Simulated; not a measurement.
**C on a Ir(100) slab cut from the Fm-3m phase: a line through an energy map**

One line of a two-coordinate grid on C on a Ir(100) slab cut from the Fm-3m phase (3 atoms of substrate and one adsorbate in a 1 × 1 cell): height of C4 above the plane of Ir3 is varied, at position of C4 along the first surface vector, from above Ir3 = 0.45 Å.

Computed with an electronic-structure code (DFT LDA, scalar-relativistic, plane waves, PAW, unless a step's input says otherwise).

1 further run of the same task is left out (set aside as unsound or not needed).

## 1. Starting point

It takes space group Pm (No. 6, monoclinic). Conventional cell: a = 2.695 Å, b = 2.695 Å, c = 20.634 Å, α = 90.00°, β = 90.00°, γ = 90.00°. Ir (site symmetry m) has 8 Ir at 2.63 to 2.69 Å as nearest neighbours. Ir (site symmetry m) is surrounded by 12 Ir at 2.63 to 2.69 Å. Around Ir (site symmetry m) lie 1 C at 1.68 Å. Around C (site symmetry m) lie 1 Ir at 1.68 Å.

As a file:

```cif
data_structure
_symmetry_space_group_name_H-M 'Pm'
_symmetry_Int_Tables_number 6
_cell_length_a 2.6947
_cell_length_b 2.6947
_cell_length_c 20.6340
_cell_angle_alpha 90.000
_cell_angle_beta 90.000
_cell_angle_gamma 90.000
_cell_volume 149.83
loop_
_atom_site_label
_atom_site_type_symbol
_atom_site_symmetry_multiplicity
_atom_site_Wyckoff_symbol
_atom_site_fract_x
_atom_site_fract_y
_atom_site_fract_z
_atom_site_occupancy
Ir1 Ir 1 b 0.50000 0.50000 0.19386 1
Ir2 Ir 1 a 0.00000 0.00000 0.28191 1
Ir3 Ir 1 b 0.50000 0.50000 0.36997 1
C1 C 1 b 0.66667 0.50000 0.44848 1
```

This is the geometry of the first run shown, built on a cell relaxed beforehand with the same method.

## 2. What is varied

Atoms count from 1 in the order of the input.

C is moved along a line over the surface and along the normal, above a rigid substrate.

- position of C4 along the first surface vector, from above Ir3: 6 values from 0.00 to 2.25 Å, periodic
- height of C4 above the plane of Ir3: 7 values from 1.27 to 3.93 Å

Nothing else is relaxed. Points are written as (first, second).

## 3. The run at (0.45 Å, 1.62 Å)

The cell repeats along c, and a dipole correction in the vacuum removes the field between the copies.

Contents of input.yaml:

```yaml
crystal:
  lattice:
    - [2.6946510889, 0.0, 0.0]
    - [0.0, 2.6946510889, 0.0]
    - [0.0, 0.0, 20.6339620658]
  atoms:
    - { symbol: Ir, position: [0.5, 0.5, 0.1938551591] }
    - { symbol: Ir, position: [0.0, 0.0, 0.2819107364] }
    - { symbol: Ir, position: [0.5, 0.5, 0.3699707328] }
    - { symbol: C, position: [0.6666666667, 0.5, 0.4484820722], spin: 2.0 }
basis:
  ecutwfc: 420
kpoints:
  mp_grid: { grid: [10, 10, 1] }
hamiltonian:
  xc: lda
  pseudopotentials: { kind: paw, paw: { folder: soft_1 } }
scf:
  occupations: { method: gaussian, width: 0.1 }
output:
  forces: true
  eigenvalues: true
  populations: true
magnetization:
  spin_polarized: true
efield:
  axis: 3
  dipole_correction: true
  ramp_width: 0.04
```

Command:

```
> dft run input.yaml --threads 1 --pin off --max-ram 3072MiB --backend cpu --events-out ev --progress --plain --runs-dir out
```

The program printed, cut to the lines that bear on the results:

```text
Warning: <dir> the record states the generating functional pbe (its physics header spells it `PBE`), which answers neither for hamiltonian.xc's functional nor for the lda family's — results may be inconsistent (PPs are generated against a specific XC)
[...]
Warning: RAYON_NUM_THREADS=1 ignored (pool sized by the plan → 1); use --threads N
[...]
Pseudopotentials: kind: paw
Pseudopotential: Ir, paw, valence charge 17, recommended cutoff 420 eV (normal), <dir>
Pseudopotential: C, paw, valence charge 4, recommended cutoff 420 eV (normal), <dir>
Functional definition: SPW92
[...]
Crystal: 4 atoms, lattice volume = 149.826 Å³
Basis set: ecut = 420 eV, 2953 PW (Γ)
Bands: 35, of which v1, the nominal top of the filled ones, is band 28 counted from 1 (27 counted from 0)
Symmetry: 2 space group operations
k-points: 36 of 100 (time reversal used)
[...]
Starting moments: Σ|m| = 2 μB on 1 of 4 sites
[...]
WARN: the starting moments were not kept: the SCF closed with an absolute magnetisation of 4.2e-6 μB, where they sum to 2 μB in size (1 site). That is at most 0.1 of that sum. Measured as dr2_m measures the in/out step, that magnetisation stands 3.3e-12 eV from none, at or under the [...]
Free energy (F): -35230.430546 eV
[...]
E sigma→0 (E₀):  -35230.421245 eV
Entropy (-TS):   -0.018604 eV (-4.651 meV/atom)
Fermi energy:    3.377169 eV
Dipole field:    D = -0.036564 V/Å  (p = -0.030275 e·Å, saw-weighted, corrected)
Work function:   Φ+ = 6.8304 eV   Φ− = 6.0760 eV
Levels:          The Fermi level and band energies are counted from a zero that moves with the ramp; work functions are not
[...]
--- Forces (eV/Å), atoms counted from 1 ---
  atom   1  Ir    -0.25594761     0.00000000    -0.01827890
  atom   2  Ir    -0.20415343     0.00000000    -2.23772076
  atom   3  Ir    -0.16521427     0.00000000    -0.11091247
  atom   4  C      0.62531505     0.00000000     2.36680344
[...]
--- Band table (eV; the first three rows and the last of 72) ---
[...]
--- Löwdin populations: 4 sites ---
  site symbol       q [e]    m [muB]
     0     Ir     16.8518     0.0000
     1     Ir     16.8258     0.0000
     2     Ir     16.5355     0.0000
     3      C      4.2307     0.0000
  spilling = 0.010113 (of n_electrons = 55.000000)
```

It took 57 s on 1 thread of Arm Neoverse V1, shared host; peak memory 0.47 GiB.

From the log: work function 6.83 eV (top face), 6.08 eV (bottom face); dipole along +c -0.030 e·Å per cell.

## 4. Changed: ecutwfc 500 eV, occupations.width 0.05

Changes to input.yaml since step 3:

```diff
@@ -11,3 +11,3 @@
 basis:
-  ecutwfc: 420
+  ecutwfc: "500 eV"
 kpoints:
@@ -18,3 +18,3 @@
 scf:
-  occupations: { method: gaussian, width: 0.1 }
+  occupations: { method: gaussian, width: 0.05 }
 output:
@@ -22,3 +22,2 @@
   eigenvalues: true
-  populations: true
 magnetization:
```

Command:

```
> dft run input.yaml --threads 1 --pin off --max-ram 3072MiB --backend cpu --events-out ev --progress --plain --runs-dir out
```

The program printed, cut to the lines that bear on the results:

```text
Warning: <dir> the record states the generating functional pbe (its physics header spells it `PBE`), which answers neither for hamiltonian.xc's functional nor for the lda family's — results may be inconsistent (PPs are generated against a specific XC)
[...]
Warning: RAYON_NUM_THREADS=1 ignored (pool sized by the plan → 1); use --threads N
[...]
Pseudopotentials: kind: paw
Pseudopotential: Ir, paw, valence charge 17, recommended cutoff 420 eV (normal), <dir>
Pseudopotential: C, paw, valence charge 4, recommended cutoff 420 eV (normal), <dir>
Functional definition: SPW92
[...]
Crystal: 4 atoms, lattice volume = 149.826 Å³
Basis set: ecut = 500 eV, 3711 PW (Γ)
[...]
WARN: the starting moments were not kept: the SCF closed with an absolute magnetisation of 2.8e-6 μB, where they sum to 2 μB in size (1 site). That is at most 0.1 of that sum. Measured as dr2_m measures the in/out step, that magnetisation stands 2.0e-12 eV from none, at or under the [...]
Free energy (F): -35230.428545 eV
[...]
E sigma→0 (E₀):  -35230.426053 eV
Entropy (-TS):   -0.004983 eV (-1.246 meV/atom)
Fermi energy:    3.366715 eV
Dipole field:    D = -0.036112 V/Å  (p = -0.029900 e·Å, saw-weighted, corrected)
Work function:   Φ+ = 6.8375 eV   Φ− = 6.0924 eV
Levels:          The Fermi level and band energies are counted from a zero that moves with the ramp; work functions are not
[...]
--- Forces (eV/Å), atoms counted from 1 ---
  atom   1  Ir    -0.26382656     0.00000000    -0.01195564
  atom   2  Ir    -0.19820701     0.00000000    -2.23730724
  atom   3  Ir    -0.16343074     0.00000000    -0.10381825
  atom   4  C      0.62546967     0.00000000     2.35300452
[...]
--- Band table (eV; the first three rows and the last of 72) ---
[...]
```

Run time: 59 s. Hardware: 1 thread of Arm Neoverse V1, shared host; peak memory 0.57 GiB.

| run | ending | energy change | gap (eV) | force (eV/Å) | cycles | time |
| --- | --- | --- | --- | --- | --- | --- |
| step 3 | converged | 0 | 0.00 | 2.45 | 13 | 57 s |
| variant | converged | -1.2 meV/atom (σ→0) | 0.00 | 2.43 | 13 | 59 s |

Changing the cutoff and smearing moves the energy by -1.2 meV/atom (σ→0 values). More than one kind of setting changed, and this run alone doesn't tell their shares apart.

## 5. Point (0.45 Å, 1.98 Å)

Changes to input.yaml since step 3:

```diff
@@ -9,3 +9,3 @@
     - { symbol: Ir, position: [0.5, 0.5, 0.3699707328] }
-    - { symbol: C, position: [0.6666666667, 0.5, 0.4484820722], spin: 2.0 }
+    - { symbol: C, position: [0.6666666667, 0.5, 0.4659290366], spin: 2.0 }
 basis:
```

Command:

```
> dft run input.yaml --threads 1 --pin off --max-ram 3072MiB --backend cpu --events-out ev --progress --plain --runs-dir out
```

The program printed, cut to the lines that bear on the results:

```text
Warning: <dir> the record states the generating functional pbe (its physics header spells it `PBE`), which answers neither for hamiltonian.xc's functional nor for the lda family's — results may be inconsistent (PPs are generated against a specific XC)
[...]
Warning: RAYON_NUM_THREADS=1 ignored (pool sized by the plan → 1); use --threads N
[...]
Pseudopotentials: kind: paw
Pseudopotential: Ir, paw, valence charge 17, recommended cutoff 420 eV (normal), <dir>
Pseudopotential: C, paw, valence charge 4, recommended cutoff 420 eV (normal), <dir>
Functional definition: SPW92
[...]
Crystal: 4 atoms, lattice volume = 149.826 Å³
Basis set: ecut = 420 eV, 2953 PW (Γ)
[...]
WARN: the starting moments were not kept: the SCF closed with an absolute magnetisation of 2.8e-6 μB, where they sum to 2 μB in size (1 site). That is at most 0.1 of that sum. Measured as dr2_m measures the in/out step, that magnetisation stands 1.4e-12 eV from none, at or under the [...]
Work function:   Φ+ = 6.9411 eV   Φ− = 5.9304 eV
Levels:          The Fermi level and band energies are counted from a zero that moves with the ramp; work functions are not
[...]
--- Forces (eV/Å), atoms counted from 1 ---
  atom   1  Ir    -0.24484900     0.00000000    -0.11109616
  atom   2  Ir     0.03587533     0.00000000    -1.10577947
  atom   3  Ir     0.65696047     0.00000000     4.91419424
  atom   4  C     -0.44798721     0.00000000    -3.69718697
[...]
--- Band table (eV; the first three rows and the last of 72) ---
[...]
--- Löwdin populations: 4 sites ---
  site symbol       q [e]    m [muB]
     0     Ir     16.8694     0.0000
     1     Ir     16.7590     0.0000
     2     Ir     16.6035     0.0000
     3      C      4.2264    -0.0000
  spilling = 0.009849 (of n_electrons = 55.000000)
```

Wall time 73 s (1 thread of Arm Neoverse V1, shared host); peak memory 0.48 GiB.

This gives work function 6.94 eV (top face), 5.93 eV (bottom face); dipole along +c -0.041 e·Å per cell.

## 6. A run with other settings

Changes to input.yaml since step 5:

```diff
@@ -2,5 +2,5 @@
   lattice:
-    - [2.6946510889, 0.0, 0.0]
-    - [0.0, 2.6946510889, 0.0]
-    - [0.0, 0.0, 20.6339620658]
+    - [1.88625576, 0.0, 0.0]
+    - [0.0, 1.88625576, 0.0]
+    - [0.0, 0.0, 14.44377345]
   atoms:
@@ -19,2 +19,3 @@
   occupations: { method: gaussian, width: 0.1 }
+  max_iter: 60
 output:
@@ -22,3 +23,2 @@
   eigenvalues: true
-  populations: true
 magnetization:
```

Command:

```
> dft run input.yaml --threads 1 --pin off --max-ram 3072MiB --backend cpu --events-out ev --progress --plain --runs-dir out
```

The program printed, cut to the lines that bear on the results:

```text
Warning: <dir> the record states the generating functional pbe (its physics header spells it `PBE`), which answers neither for hamiltonian.xc's functional nor for the lda family's — results may be inconsistent (PPs are generated against a specific XC)
[...]
Warning: RAYON_NUM_THREADS=1 ignored (pool sized by the plan → 1); use --threads N
[...]
Pseudopotentials: kind: paw
Pseudopotential: Ir, paw, valence charge 17, recommended cutoff 420 eV (normal), <dir>
Pseudopotential: C, paw, valence charge 4, recommended cutoff 420 eV (normal), <dir>
Functional definition: SPW92
[...]
Crystal: 4 atoms, lattice volume = 51.390 Å³
Basis set: ecut = 420 eV, 973 PW (Γ)
Bands: 35, of which v1, the nominal top of the filled ones, is band 28 counted from 1 (27 counted from 0)
Symmetry: 2 space group operations
k-points: 36 of 100 (time reversal used)
[...]
WARN: efield: at this solve's end the planar-averaged density reaches 7.58e-5 e/Å³ inside the ramp window [0.7407, 0.9191] (bound 1e-5 e/Å³); the window's nearer edge stands 3.97 Å from this solve's nearest atom along the axis. Its work functions, free energy, forces, stress, dipole, [...]
WARN: the starting moments were not kept: the SCF closed with an absolute magnetisation of 1.0e-6 μB, where they sum to 2 μB in size (1 site). That is at most 0.1 of that sum. Measured as dr2_m measures the in/out step, that magnetisation stands 6.1e-13 eV from none, at or under the [...]
Free energy (F): -35087.215896 eV
[...]
E sigma→0 (E₀):  -35087.212746 eV
Entropy (-TS):   -0.006300 eV (-1.575 meV/atom)
Fermi energy:    22.427263 eV
Dipole field:    D = -0.150674 V/Å  (p = -0.042792 e·Å, saw-weighted, corrected)
Work function:   Φ+ = 5.8141 eV   Φ− = 3.6375 eV
Levels:          The Fermi level and band energies are counted from a zero that moves with the ramp; work functions are not
Vacuum region:   at the solve's end the planar-averaged density reaches 7.58e-5 e/Å³ inside the ramp window [0.7407, 0.9191] (bound 1e-5 e/Å³)
[...]
--- Forces (eV/Å), atoms counted from 1 ---
  atom   1  Ir    -0.77040583     0.00000000  -120.92299019
  atom   2  Ir     0.89785706     0.00000000    -1.93440132
  atom   3  Ir    -7.37798352     0.00000000    75.79391557
  atom   4  C      7.25053049     0.00000000    47.06343829
[...]
--- Band table (eV; the first three rows and the last of 72) ---
[...]
```

It took 29 s on 1 thread of Arm Neoverse V1, shared host; peak memory 0.3 GiB.

## 7. Checking the result

The run converged and reported no error, with warnings (pseudo functional mismatch, seeded moment not kept, vacuum density over bound). It gives a largest force of 120.9 eV/Å, far from the sound run.

All distances are much too short, so cores begin to overlap. The shortest distance in the input is 1.42 Å, between atoms 3 (Ir) and 4 (C).

Fix: restore the intended size.

| run | ending | energy change | gap (eV) | force (eV/Å) | cycles | time |
| --- | --- | --- | --- | --- | --- | --- |
| step 5 | converged | 0 | 0.00 | 4.96 | 14 | 73 s |
| altered | converged | +35.64 eV/atom | 0.00 | 120.93 | 12 | 29 s |

Changing the structure moves the energy by +35.64 eV/atom, and the largest force goes from 4.96 to 120.93 eV/Å. Cost: 12 SCF cycles against 14, 29 s against 73 s.

(Continued in part 2 of 4.)
